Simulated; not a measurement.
# InAs: Ta on a In site, part 2 of 4

What does Ta on a In site do to the electrons of InAs? The defect is relaxed in a supercell and its densities are compared with the perfect crystal's.

DFT PBE, scalar-relativistic, plane waves, PAW.

## Step 3: Relaxing the defect cell

The COD entry's cell or inner coordinates are ideal or old and differ from later refinements, so a difference from it is no clean test against experiment.


Edit input.yaml of step 2 so:

```diff
@@ -6,3 +6,3 @@
   atoms:
-    - { symbol: In, position: [0.0, 0.0, 0.0] }
+    - { symbol: Ta, position: [-0.0065894713, -0.0012783081, 0.0059138901], spin: 0.5 }
     - { symbol: In, position: [0.0, 0.0, 0.333333] }
@@ -33,5 +33,5 @@
     - { symbol: In, position: [0.666667, 0.666667, 0.666667] }
-    - { symbol: As, position: [0.083333, 0.083333, 0.083333] }
+    - { symbol: As, position: [0.0847218676, 0.0805863447, 0.08582206], spin: 0.5 }
     - { symbol: As, position: [0.083333, 0.083333, 0.416667] }
-    - { symbol: As, position: [0.083333, 0.083333, 0.75] }
+    - { symbol: As, position: [0.0878035132, 0.0830042298, 0.7443420293], spin: 0.5 }
     - { symbol: As, position: [0.083333, 0.416667, 0.083333] }
@@ -39,3 +39,3 @@
     - { symbol: As, position: [0.083333, 0.416667, 0.75] }
-    - { symbol: As, position: [0.083333, 0.75, 0.083333] }
+    - { symbol: As, position: [0.0892850581, 0.7483686702, 0.0794855175], spin: 0.5 }
     - { symbol: As, position: [0.083333, 0.75, 0.416667] }
@@ -51,3 +51,3 @@
     - { symbol: As, position: [0.416667, 0.75, 0.75] }
-    - { symbol: As, position: [0.75, 0.083333, 0.083333] }
+    - { symbol: As, position: [0.7477891569, 0.0863394679, 0.0820127374], spin: 0.5 }
     - { symbol: As, position: [0.75, 0.083333, 0.416667] }
@@ -60,2 +60,4 @@
     - { symbol: As, position: [0.75, 0.75, 0.75] }
+magnetization:
+  spin_polarized: true
 basis:
@@ -73,5 +75,10 @@
   stress: false
-  eigenvalues: true
+  eigenvalues: false
   bader: false
-  write_density: true
+  write_density: false
   volumetric_format: npy
+  populations: true
+relax:
+  adjacent_minimum: "off"
+  max_steps: 25
+  f_tol: 0.05
```

On the command line:

```sh
$ dft run input.yaml --threads 8 --pin off --max-ram 16384MiB --backend cpu --events-out ev --progress --plain --runs-dir out
```

The log of the run:

```text
settings of this run that can trade accuracy for cost: output.eigenvalues: false. Do not mix this run's numbers with those of runs without the same settings; the input reference describes each key
Warning: RAYON_NUM_THREADS=8 ignored (pool sized by the plan → 8); use --threads N
Engine: dft, aarch64-unknown-linux-gnu
Pseudopotentials: kind: paw
Pseudopotential: Ta, paw, valence charge 13, recommended cutoff 420 eV (normal), Ta.paw
Pseudopotential: In, paw, valence charge 13, recommended cutoff 420 eV (normal), In.paw
Pseudopotential: As, paw, valence charge 15, recommended cutoff 420 eV (normal), As.paw
Functional definition: PBE
  parameter kappa = 0.804
  parameter beta = 0.06672455060314922
  exchange = pbe_x(kappa = kappa, mu = beta*pi^2/3)
  correlation = pbe_c(beta = beta)
Crystal: 54 atoms, lattice volume = 1484.402 Å³
Basis set: ecut = 420 eV, 29003 PW (Γ), exchange–correlation on 180×180×180 points (8 copies of the dense FFT grid, shifted against one another)
Bands: 456, of which v1, the nominal top of the filled ones, is band 378 counted from 1 (377 counted from 0)
Symmetry: 1 space group operations
Space group: P1 (ITA 1), of the structure as read, at distance tolerance 1.1e-4 Å
Magnetic group: BNS 1.1 (UNI 1), of the structure as read, at distance tolerance 1.1e-4 Å
k-points: 1
Non-local potential: Ta, projectors of the file, l = 0: 3, l = 1: 2, l = 2: 2, l = 3: 1
Non-local potential: In, projectors of the file, l = 0: 2, l = 1: 2, l = 2: 2, l = 3: 2
Non-local potential: As, projectors of the file, l = 0: 2, l = 1: 2, l = 2: 3, l = 3: 1
PAW form: soft (Blöchl's): semilocal exchange-correlation on the pseudo side does not see the compensation charge
PAW one-centre angular grid: Ta, 590 points (default); XC on 64 Gauss nodes
PAW one-centre angular grid: In, 590 points (default); XC on 64 Gauss nodes
PAW one-centre angular grid: As, 590 points (default); XC on 64 Gauss nodes
Initial density: superposition of atomic densities (chi_scale 0.1, normalization cell, long waves kept (reshape's long-wave potential 0.15 eV rms))
Starting moments: Σ|m| = 2.5 μB on 5 of 54 sites
Initial wavefunctions: pseudopotential atomic-orbital guess
Functional: x = pbe(κ = 0.804, μ = 0.2195149727645171), c = pbe(β = 0.06672455060314922)
SCF iter   1: F=—  HF=-286593.552632 eV  |F-HF|=—  |Δ(HF+E_count)|=         —  Δρ=1.83e-2 (↑1.75e-2 ↓1.83e-2)  dr2=3.57e1  dr2_m=8.52e-2  M=0.346 μB ∫|m|=0.786 μB  β_m=0.30  ethr=3.10e-3  ⟨swp⟩=6.0  Hψ=3160  notcnv=0  defer=37
Mixer restart at iter 1: flushing history
preconditioner: auto → Resta (q_TF=auto, 2.438 Å⁻¹)  ε∞=3.5  [insulator: Δε(μ)=0.067 eV  Ē_g=13.237 eV  σ=0.050 eV  W_gap=0.65  n_scr=338 (ndim 8)  ℏωp=21.1 eV  f_vac=0.006  D(μ)=19.36/eV (n_scr^D=88)  ε∞_Penn≈3.5]
spin=Collinear: Resta preconditioning applied to the charge; magnetization (m = ρ↑ − ρ↓) channel mixes plain (no charge-response kernel on spin).
SCF iter   2: F=—  HF=-286590.238476 eV  |F-HF|=—  |Δ(HF+E_count)|=    3.31e0  Δρ=1.31e-2 (↑1.25e-2 ↓1.31e-2)  dr2=1.46e1  dr2_m=5.30e-2  M=0.071 μB ∫|m|=0.672 μB  β_m=0.55  ethr=3.10e-3  ⟨swp⟩=2.0  Hψ=1064  notcnv=0  defer=140
SCF iter   3: F=—  HF=-286590.296409 eV  |F-HF|=—  |Δ(HF+E_count)|=   5.79e-2  Δρ=4.05e-3 (↑3.94e-3 ↓4.05e-3)  dr2=1.47e0  dr2_m=6.07e-3  M=0.357 μB ∫|m|=0.425 μB  β_m=0.63  ethr=1.93e-3  ⟨swp⟩=2.0  Hψ=1124  notcnv=0  defer=140
SCF iter   4: F=—  HF=-286590.484839 eV  |F-HF|=—  |Δ(HF+E_count)|=   1.88e-1  Δρ=1.87e-3 (↑1.87e-3 ↓1.62e-3)  dr2=4.58e-1  dr2_m=2.20e-3  M=0.038 μB ∫|m|=0.313 μB  β_m=0.67  ethr=1.94e-4  ⟨swp⟩=3.0  Hψ=1256  notcnv=0  defer=130
SCF iter   5: F=—  HF=-286590.527210 eV  |F-HF|=—  |Δ(HF+E_count)|=   4.24e-2  Δρ=6.00e-4 (↑5.93e-4 ↓6.00e-4)  dr2=3.11e-2  dr2_m=1.13e-4  M=0.127 μB ∫|m|=0.278 μB  β_m=0.69  ethr=6.05e-5  ⟨swp⟩=2.0  Hψ=1692  notcnv=0  defer=130
SCF iter   6: F=—  HF=-286590.563417 eV  |F-HF|=—  |Δ(HF+E_count)|=         —  Δρ=3.76e-4 (↑3.57e-4 ↓3.76e-4)  dr2=9.90e-3  dr2_m=5.58e-4  M=0.071 μB ∫|m|=0.212 μB  β_m=0.69  ethr=4.11e-6  ⟨swp⟩=2.0  Hψ=1643  notcnv=0  defer=130
SCF iter   7: F=—  HF=-286590.574728 eV  |F-HF|=—  |Δ(HF+E_count)|=   1.13e-2  Δρ=1.97e-4 (↑1.75e-4 ↓1.97e-4)  dr2=2.16e-3  dr2_m=1.78e-4  M=0.068 μB ∫|m|=0.182 μB  β_m=0.84  ethr=1.31e-6  ⟨swp⟩=2.0  Hψ=1401  notcnv=0  defer=130
SCF iter   8: F=—  HF=-286590.578252 eV  |F-HF|=—  |Δ(HF+E_count)|=   3.52e-3  Δρ=9.14e-5 (↑9.14e-5 ↓3.65e-5)  dr2=2.91e-4  dr2_m=3.80e-5  M=0.054 μB ∫|m|=0.135 μB  β_m=0.82  ethr=2.86e-7  ⟨swp⟩=2.0  Hψ=1670  notcnv=0  defer=130
SCF iter   9: F=—  HF=-286590.578437 eV  |F-HF|=—  |Δ(HF+E_count)|=   1.84e-4  Δρ=4.66e-5 (↑4.66e-5 ↓2.51e-5)  dr2=3.84e-5  dr2_m=1.38e-5  M=0.053 μB ∫|m|=0.124 μB  β_m=0.89  ethr=3.85e-8  ⟨swp⟩=2.0  Hψ=1671  notcnv=0  defer=130
SCF iter  10: F=—  HF=-286590.578482 eV  |F-HF|=—  |Δ(HF+E_count)|=   4.49e-5  Δρ=2.58e-5 (↑2.58e-5 ↓1.86e-5)  dr2=8.34e-6  dr2_m=5.92e-6  M=0.049 μB ∫|m|=0.110 μB  β_m=0.95  ethr=5.07e-9  ⟨swp⟩=2.5  Hψ=1673  notcnv=0  defer=130
SCF iter  11: F=—  HF=-286590.578492 eV  |F-HF|=—  |Δ(HF+E_count)|=   1.02e-5  Δρ=1.67e-5 (↑1.67e-5 ↓1.02e-5)  dr2=4.73e-6  dr2_m=2.16e-6  M=0.046 μB ∫|m|=0.100 μB  β_m=0.97  ethr=1.10e-9  ⟨swp⟩=3.0  Hψ=1674  notcnv=0  defer=130
SCF iter  12: F=-286590.578492 eV  HF=-286590.578495 eV  |F-HF|=2.19e-6  |Δ(HF+E_count)|=   2.64e-6  Δρ=8.26e-6 (↑8.26e-6 ↓2.98e-6)  dr2=3.45e-6  dr2_m=2.77e-7  M=0.044 μB ∫|m|=0.094 μB  ethr=6.26e-10  ⟨swp⟩=1.0  Hψ=3232  notcnv=0
SCF 1 converged in 12 iterations: F = -286590.578492 eV  dr2 = 3.45e-6
relax step   1: F+E_penalty+E_count = -286590.57849245 eV  Δ(F+E_penalty+E_count) = +0.000e0 eV  max|allowed force component| = 1.627e0 eV/Å  Δτ_max = 0.0000 Å  (12 SCF iters, dr2 threshold 6.25e-5 eV, accepted)
[... 14 lines left out ...]
relax step   2: F+E_penalty+E_count = -286591.67848563 eV  Δ(F+E_penalty+E_count) = -1.100e0 eV  max|allowed force component| = 3.015e-1 eV/Å  Δτ_max = 0.1968 Å  (6 SCF iters, dr2 threshold 1.00e-4 eV, accepted)
[... 11 lines left out ...]
relax step   3: F+E_penalty+E_count = -286591.70858929 eV  Δ(F+E_penalty+E_count) = -3.010e-2 eV  max|allowed force component| = 5.071e-2 eV/Å  Δτ_max = 0.0350 Å  (7 SCF iters, dr2 threshold 5.68e-6 eV, accepted)
[... 11 lines left out ...]
relax step   4: F+E_penalty+E_count = -286591.71154588 eV  Δ(F+E_penalty+E_count) = -2.957e-3 eV  max|allowed force component| = 1.583e-2 eV/Å  Δτ_max = 0.0080 Å  (7 SCF iters, accepted)
SCF converged after 7 iterations
Magnetization: 0.0000 μB (378.0000 up, 378.0000 down)
Absolute magnetization: 0.0000 μB (∫|ρ↑−ρ↓|, with the PAW one-centre terms)
Spin contamination: 0.0000 ħ² per cell (⟨S²⟩ above its minimum at these occupations)
Per-site moments (μB) at R_I (Å): [(3.6406598809618084e-9, 1.0116391902712474), (-2.151989426221233e-9, 1.0729864783043244), (3.6611465234430786e-9, 1.0730341668534564), (1.9050198653544244e-9, 1.0729689208980515), (-7.31866989229388e-10, 1.0743671129383168), (-1.1330459908956458e-9, 1.072927151629364), (-8.035802225160992e-10, 1.073002410518196), (-2.159742643130824e-9, 1.0729710339416199), (3.850240098314306e-9, 1.0733925704496003), (7.276226575153047e-9, 1.0730993828308464), (1.920332005489416e-10, 1.074427066355794), (4.54156896062749e-9, 1.0730801387407751), (1.0683054606983754e-9, 1.0744722666883595), (7.691220090754158e-10, 1.0745028647237342), (1.2939398133433573e-9, 1.0721442215468169), (9.827477926242357e-9, 1.0731860095523873), (1.702690257969798e-9, 1.0721863003256804), (2.1062961015026224e-9, 1.0721783989894005), (2.552618968498961e-9, 1.0732113501815053), (1.3119469502936455e-9, 1.0731972554711697), (-1.192427008456349e-9, 1.0735987525982058), (7.665350013789556e-9, 1.0732591206155728), (1.22765264441266e-10, 1.0721448211015239), (-1.1416567578339374e-9, 1.0721322879962738), (-2.3137467511007747e-9, 1.073617172576011), (-1.1651552230423957e-9, 1.07210692517836), (-1.5983815661193e-9, 1.0736093326333898), (-5.945937619764549e-8, 1.0116391902712474), (2.0327791950563122e-8, 1.0804853842014663), (-5.83152493671483e-8, 1.0119985549048565), (7.186113800701915e-9, 1.0805604695183613), (1.3731848461384463e-8, 1.0805666488029666), (-4.009873542444552e-8, 1.0731776229781431), (-4.471378382273472e-8, 1.0120713161137231), (-3.019096503768656e-8, 1.073204976242893), (-3.279165247572177e-8, 1.0732031843049616), (-1.1030959600702463e-8, 1.0802989213312182), (-9.502038136887115e-9, 1.0803541614028431), (-1.4133104209645998e-8, 1.0730993828308464), (-8.368329192155e-9, 1.0803263931609375), (9.60479776417192e-10, 1.0721442215468169), (-2.4431156271007605e-10, 1.0721772786584518), (-1.4774398092795323e-9, 1.073109527475002), (1.7687365627625723e-9, 1.0721416953796652), (-7.009920780349696e-9, 1.0730801387407751), (1.4224659328195884e-8, 1.013154468495448), (6.0639682381016235e-9, 1.0729864783043244), (5.061178629588324e-9, 1.0730341668534564), (9.696264893376081e-9, 1.0729689208980515), (2.8562022789805156e-9, 1.07210692517836), (1.1994547292175054e-8, 1.072927151629364), (6.869797459791784e-9, 1.073002410518196), (1.0133672033616524e-8, 1.0729710339416199), (-2.3135415200163348e-9, 1.0733925704496003)]
Free energy (F): -286591.711546 eV
Harris-Foulkes:  -286591.711546 eV  (|F-HF|=2.95e-8)
Internal energy: -286591.711546 eV  (E = F + TS)
E sigma→0 (E₀):  -286591.711546 eV
Fermi energy:    8.233793 eV
--- Per-component energies (eV) ---
  E_band       = -8437.635813
  E_kinetic    = 9530.102321
  E_local      = -88127.651180  (includes V_loc(G=0)·N_el)
  E_nonlocal   = -8537.283561
  E_hartree    = 42705.147429
  E_xc         = -7965.551657
  E_vxc        = -4941.049069  (∫ρ·V_xc dr)
  E_paw        = -165998.395234  (= ΣΔE_a)
  E_vpaw       = -1772.050296  (= ΣTr[D̂ρ^β])
  E_aug_tail   = 0.001077  (compensation charges beyond the density's cutoff)
  E_ewald      = -68198.080740
  E_smearing   = -0.000000  (= −TS)
  E_closure    = 0.000000  (closes the sum)
  Σ components = -286591.711546   (vs F -286591.711546, Δ=0.00e0)
--- Forces (eV/Å), atoms counted from 1 ---
  atom   1  Ta     0.00392944    -0.00865865    -0.01010010
  atom   2  In    -0.00513727    -0.00211203    -0.00058196
  atom   3  In     0.00007036     0.00303389    -0.00056897
  atom   4  In    -0.00381702     0.00017047    -0.00146725
  atom   5  In    -0.00284667     0.00283917     0.00160338
  atom   6  In     0.00021510     0.00259597     0.00111167
  atom   7  In    -0.00055814    -0.00068833     0.00257782
  atom   8  In     0.00076823    -0.00042384     0.00325272
  atom   9  In    -0.00186982     0.00129140     0.00028455
  atom  10  In    -0.00182773    -0.00214144    -0.00259946
  atom  11  In     0.00287017    -0.00257622     0.00123234
  atom  12  In     0.00100042     0.00248468     0.00004013
  atom  13  In     0.00198991     0.00170267    -0.00249746
  atom  14  In    -0.00180200    -0.00205492    -0.00154744
  atom  15  In     0.00039199     0.00039140     0.00140802
  atom  16  In     0.00072517    -0.00075283     0.00357722
  atom  17  In    -0.00036220     0.00202510    -0.00029944
  atom  18  In    -0.00233626     0.00019013    -0.00023499
  atom  19  In    -0.00376054    -0.00190773    -0.00186910
  atom  20  In     0.00097744     0.00407476    -0.00062749
  atom  21  In     0.00064891    -0.00125504    -0.00399541
  atom  22  In     0.00130520    -0.00089236     0.00408943
  atom  23  In     0.00084294    -0.00072159    -0.00070546
  atom  24  In     0.00070940    -0.00115713    -0.00060596
  atom  25  In    -0.00039448    -0.00394529    -0.00152285
  atom  26  In     0.00023719    -0.00060809     0.00021724
  atom  27  In     0.00383557     0.00035284    -0.00102301
  atom  28  As     0.01583343     0.01033576     0.01171354
  atom  29  As    -0.00054299     0.00116137    -0.00118892
  atom  30  As    -0.00708279    -0.01222148     0.00340403
  atom  31  As    -0.00025543    -0.00130979     0.00231904
  atom  32  As     0.00162880     0.00149348     0.00063666
  atom  33  As     0.00184903    -0.00250209     0.00046659
  atom  34  As    -0.00374965     0.00556939    -0.01086953
  atom  35  As     0.00118361    -0.00101720    -0.00058523
  atom  36  As     0.00181244    -0.00048543    -0.00052962
  atom  37  As    -0.00096235     0.00226311     0.00309428
  atom  38  As    -0.00114652     0.00107854     0.00144904
  atom  39  As    -0.00243222     0.00160902     0.00060693
  atom  40  As    -0.00164031     0.00139908     0.00126508
  atom  41  As    -0.00008585     0.00007896     0.00079207
  atom  42  As    -0.00038063    -0.00015437     0.00043553
  atom  43  As    -0.00161977    -0.00083615     0.00041698
  atom  44  As    -0.00067238     0.00058187    -0.00072760
  atom  45  As     0.00103248     0.00110550    -0.00039055
  atom  46  As    -0.00581250     0.00740335     0.00687414
  atom  47  As    -0.00052507    -0.00183145    -0.00068427
  atom  48  As     0.00186051     0.00077486    -0.00084338
  atom  49  As    -0.00028921    -0.00190719    -0.00207090
  atom  50  As     0.00093970    -0.00103350    -0.00128568
  atom  51  As     0.00160413     0.00007709    -0.00251630
  atom  52  As     0.00196371    -0.00082243     0.00057987
  atom  53  As     0.00116166    -0.00172120    -0.00102561
  atom  54  As     0.00051651    -0.00033861    -0.00047453
  max |Σ_I F_I| component: 9.82e-6 eV/Å
--- Relaxed structure (4 steps of the walk, 4 accepted, 0 SCFs on fresh bases) ---
  F+E_penalty+E_count = -286591.71154588 eV   max|allowed force component| = 1.583e-2 eV/Å
  atoms:
    - { symbol: Ta, position: [-0.00031230644043896486, -8.768227990387211e-6, 3.666247298566186e-5] }
    - { symbol: In, position: [-0.0020619415736965892, -0.0021364527863899515, 0.3364887708598725] }
    - { symbol: In, position: [-0.0020396264885760673, -0.0021325595931648666, 0.6679930057585771] }
    - { symbol: In, position: [-0.0020678807374097385, 0.3360805470319982, -0.0020884760930038604] }
    - { symbol: In, position: [-7.495163104886959e-7, 0.33333618449048164, 0.3333062872576425] }
    - { symbol: In, position: [-0.0020044895173729482, 0.3363156732506294, 0.6677484252282535] }
    - { symbol: In, position: [-0.0020669136762710982, 0.6677085172564937, -0.0021020819531399892] }
    - { symbol: In, position: [-0.001939618912460972, 0.6679180823369228, 0.33610215981311] }
    - { symbol: In, position: [-0.0009270561488089468, 0.6669103256933595, 0.6670069941987999] }
    - { symbol: In, position: [0.3364113994786647, -0.002260364721249436, -0.002149895596798096] }
    - { symbol: In, position: [0.3332882319312681, -3.320145575483324e-5, 0.33334987830991525] }
    - { symbol: In, position: [0.33659597032008304, -0.002183959905821542, 0.6677284163591142] }
    - { symbol: In, position: [0.3332314611043792, 0.3332947056244332, -5.0915889148683835e-5] }
    - { symbol: In, position: [0.33328205175998754, 0.3333633120233293, 0.333316275340455] }
    - { symbol: In, position: [0.33516086990765415, 0.33493665488445734, 0.6649184064729917] }
    - { symbol: In, position: [0.3365807993012071, 0.6677298493124819, -0.0022664353093262424] }
    - { symbol: In, position: [0.3351368853454336, 0.6649502577636691, 0.3349311853332212] }
    - { symbol: In, position: [0.33513599897477653, 0.6649665156464019, 0.6649536413125469] }
    - { symbol: In, position: [0.6676209320723154, -0.0021281697948427047, -0.0020305338820917895] }
    - { symbol: In, position: [0.6677620797146033, -0.0019932079962398652, 0.3362672336944916] }
    - { symbol: In, position: [0.6672656330356542, -0.0011406278657698499, 0.6669673560797958] }
    - { symbol: In, position: [0.6676887537426286, 0.33637795556400524, -0.002150177572991241] }
    - { symbol: In, position: [0.6650411541972359, 0.33496848395218826, 0.3349930031324728] }
    - { symbol: In, position: [0.6650557264234934, 0.33497406673618635, 0.6649562596589735] }
    - { symbol: In, position: [0.6672920233505768, 0.6668309746390388, -0.0011202824321463467] }
    - { symbol: In, position: [0.6650245533277321, 0.6649332383581641, 0.33500690007016454] }
    - { symbol: In, position: [0.667409144878692, 0.6669590946046774, 0.6666941490973558] }
    - { symbol: As, position: [0.07822716276251863, 0.07782551611677425, 0.07824297124115732] }
    - { symbol: As, position: [0.08266862982019026, 0.08272834216823884, 0.41742311981356145] }
    - { symbol: As, position: [0.07850450972133863, 0.07815846106054405, 0.7653739141245821] }
    - { symbol: As, position: [0.08261571011838381, 0.41714078211142974, 0.08271617908317969] }
    - { symbol: As, position: [0.08267782311084657, 0.4173679317426172, 0.4171871255785953] }
    - { symbol: As, position: [0.0854162034915969, 0.4163382762229266, 0.7491087194842961] }
    - { symbol: As, position: [0.07848389370044523, 0.7653113628512189, 0.07790841569347912] }
    - { symbol: As, position: [0.08539330620565272, 0.7490548133718711, 0.416452495923617] }
    - { symbol: As, position: [0.08538823853560018, 0.7490446646602765, 0.7490893775620844] }
    - { symbol: As, position: [0.4170568428850087, 0.0826783417091626, 0.08274911204836333] }
    - { symbol: As, position: [0.41722121834593334, 0.08275710060302377, 0.41723276074875026] }
    - { symbol: As, position: [0.41668368773021297, 0.08518504967739166, 0.7490647629456262] }
    - { symbol: As, position: [0.41714525634007105, 0.41724139430005214, 0.08270170928036857] }
    - { symbol: As, position: [0.41644203732120216, 0.41634817807829544, 0.4163287833096167] }
    - { symbol: As, position: [0.41645366152170976, 0.4163609285998055, 0.750798891319759] }
    - { symbol: As, position: [0.41672184731108985, 0.7489495965678108, 0.08517795746321355] }
    - { symbol: As, position: [0.41643546225211003, 0.750827011652798, 0.416355558596746] }
    - { symbol: As, position: [0.41684774291658455, 0.7490331670790885, 0.7489233674296663] }
    - { symbol: As, position: [0.7647558889026569, 0.07838947226084492, 0.07827713041619444] }
    - { symbol: As, position: [0.749178200930949, 0.0852124762886658, 0.4164759947156159] }
    - { symbol: As, position: [0.749188419846267, 0.08521549009187246, 0.74915754184196] }
    - { symbol: As, position: [0.7491748791514397, 0.4163348169228054, 0.08523210948294457] }
    - { symbol: As, position: [0.7508733442797884, 0.41635163191580743, 0.4163683240731405] }
    - { symbol: As, position: [0.7492483010718007, 0.41646882708201005, 0.7490229872956627] }
    - { symbol: As, position: [0.7491691352040198, 0.7490517837778324, 0.08524527377066526] }
    - { symbol: As, position: [0.7493036156519819, 0.7491972044380923, 0.4162287022460286] }
    - { symbol: As, position: [0.750173019515562, 0.7499116563270491, 0.749927737089033] }
--- Löwdin populations: 54 sites ---
  site symbol       q [e]    m [muB]
     0     Ta     12.3229     0.0000
     1     In     12.6676     0.0000
     2     In     12.6678     0.0000
     3     In     12.6677     0.0000
     4     In     12.6704     0.0000
     5     In     12.6677     0.0000
     6     In     12.6677     0.0000
     7     In     12.6677    -0.0000
     8     In     12.6654     0.0000
     9     In     12.6675     0.0000
    10     In     12.6704    -0.0000
    11     In     12.6675     0.0000
    12     In     12.6704     0.0000
    13     In     12.6704     0.0000
    14     In     12.6601     0.0000
    15     In     12.6675     0.0000
    16     In     12.6601     0.0000
    17     In     12.6601     0.0000
    18     In     12.6678     0.0000
    19     In     12.6678    -0.0000
    20     In     12.6652     0.0000
    21     In     12.6677     0.0000
    22     In     12.6600    -0.0000
    23     In     12.6600    -0.0000
    24     In     12.6652    -0.0000
    25     In     12.6600    -0.0000
    26     In     12.6651    -0.0000
    27     As     15.3107    -0.0000
    28     As     15.3036     0.0000
    29     As     15.3110    -0.0000
    30     As     15.3036     0.0000
    31     As     15.3036     0.0000
    32     As     15.3049    -0.0000
    33     As     15.3111    -0.0000
    34     As     15.3049    -0.0000
    35     As     15.3049    -0.0000
    36     As     15.3035    -0.0000
    37     As     15.3034    -0.0000
    38     As     15.3050    -0.0000
    39     As     15.3034    -0.0000
    40     As     15.3223    -0.0000
    41     As     15.3223    -0.0000
    42     As     15.3050    -0.0000
    43     As     15.3223     0.0000
    44     As     15.3051    -0.0000
    45     As     15.3124    -0.0000
    46     As     15.3051     0.0000
    47     As     15.3052     0.0000
    48     As     15.3051     0.0000
    49     As     15.3223     0.0000
    50     As     15.3052     0.0000
    51     As     15.3052     0.0000
    52     As     15.3052     0.0000
    53     As     15.3238    -0.0000
  spilling = 0.001352 (of n_electrons = 756.000000)
settings of this run that can trade accuracy for cost: output.eigenvalues: false. Do not mix this run's numbers with those of runs without the same settings; the input reference describes each key
```

Run time: 2.4 min. Hardware: 8 threads of Arm Neoverse N1, shared host; peak memory 3.8 GiB.

| step | energy from step 1 (eV) | largest force component (eV/Å) |
| --- | --- | --- |
| 1 | 0.000 | 1.627 |
| 2 | -1.100 | 0.301 |
| 3 | -1.130 | 0.051 |
| 4 | -1.133 | 0.016 |

(Continued in part 3 of 4.)
